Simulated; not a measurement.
# TaGe2: one candidate structure

Where does TaGe2 go from the start given, structure reported for this formula (P6_222, No. 180)?

Method: DFT PBE, scalar-relativistic, plane waves, PAW.

### 1 The structure to begin with

It takes space group P6_222 (No. 180, hexagonal). Conventional cell: a = 4.938 Å, b = 4.938 Å, c = 6.730 Å, α = 90.00°, β = 90.00°, γ = 120.00°. Around Ta (site symmetry 222) lie 10 Ge at 2.66 to 2.87 Å. Ge (site symmetry 2) has 5 Ge at 2.65 to 2.87 Å and 5 Ta at 2.66 to 2.87 Å as nearest neighbours.

Structure file:

```cif
data_structure
_symmetry_space_group_name_H-M 'P6_222'
_symmetry_Int_Tables_number 180
_cell_length_a 4.9380
_cell_length_b 4.9380
_cell_length_c 6.7300
_cell_angle_alpha 90.000
_cell_angle_beta 90.000
_cell_angle_gamma 120.000
_cell_volume 142.12
loop_
_atom_site_label
_atom_site_type_symbol
_atom_site_symmetry_multiplicity
_atom_site_Wyckoff_symbol
_atom_site_fract_x
_atom_site_fract_y
_atom_site_fract_z
_atom_site_occupancy
Ta1 Ta 3 d 0.50000 0.00000 0.50000 1
Ge1 Ge 6 j 0.16400 0.32800 0.50000 1
```

### 2 A first look at the start

The input, input.yaml:

```yaml
crystal:
  lattice:
    - [4.9379985088, 0.0, 0.0]
    - [-2.4689992544, 4.2764321524, 0.0]
    - [0.0, 0.0, 6.73]
  atoms:
    - { symbol: Ta, position: [0.5, 0.0, 0.5] }
    - { symbol: Ta, position: [0.5, 0.5, 0.8333333333] }
    - { symbol: Ta, position: [0.0, 0.5, 0.1666666667] }
    - { symbol: Ge, position: [0.164, 0.328, 0.5] }
    - { symbol: Ge, position: [0.836, 0.164, 0.8333333333] }
    - { symbol: Ge, position: [0.672, 0.836, 0.1666666667] }
    - { symbol: Ge, position: [0.836, 0.672, 0.5] }
    - { symbol: Ge, position: [0.164, 0.836, 0.8333333333] }
    - { symbol: Ge, position: [0.328, 0.164, 0.1666666667] }
basis:
  ecutwfc: 420
kpoints:
  mp_grid: { grid: [6, 6, 4] }
hamiltonian:
  xc: pbe
scf:
  occupations: { method: gaussian, width: 0.1 }
  lower_state_search: "off"
output:
  forces: true
  stress: true
  eigenvalues: true
```

Run with:

```sh
dft run input.yaml --threads 1 --pin off --max-ram 2560MiB --backend cpu --events-out ev --progress --plain --runs-dir out
```

The program printed, cut to the lines that bear on the results:

```text
[...]
SCF converged after 6 iterations
Free energy (F): -55568.556941 eV
[...]
E sigma→0 (E₀):  -55568.548205 eV
Entropy (-TS):   -0.017471 eV (-1.941 meV/atom)
Fermi energy:    16.841761 eV
[...]
--- Forces (eV/Å), atoms counted from 1 ---
  atom   1  Ta     0.00000000     0.00000000    -0.00000000
  atom   2  Ta    -0.00000000     0.00000000    -0.00000000
  atom   3  Ta    -0.00000000     0.00000000    -0.00000000
  atom   4  Ge     0.00000000     0.01066762     0.00000000
  atom   5  Ge    -0.00923843     0.00533381     0.00000000
  atom   6  Ge    -0.00923843    -0.00533381     0.00000000
  atom   7  Ge    -0.00000000    -0.01066762     0.00000000
  atom   8  Ge     0.00923843    -0.00533381    -0.00000000
[...]
--- Stress (GPa, compression-positive) ---
        5.884929       0.000000      -0.000000
        0.000000       5.884929      -0.000000
       -0.000000       0.000000       6.694321
  P = ⅓ Tr σ = 6.1547 GPa (61.547 kbar)
--- Band table (eV; the first three rows and the last of 21) ---
[...]
```

Wall time 11 s (1 thread of INTEL XEON PLATINUM 8581C at 2.30GHz (Emerald Rapids), shared host); peak memory 0.5 GiB.

From the probe: pressure 6.2 GPa, largest force 0.01 eV/Å, gap on this mesh none (metal). With stress or forces this large, a rough relaxation on a coarse mesh goes ahead of the careful one.

(Continued in part 2 of 4.)
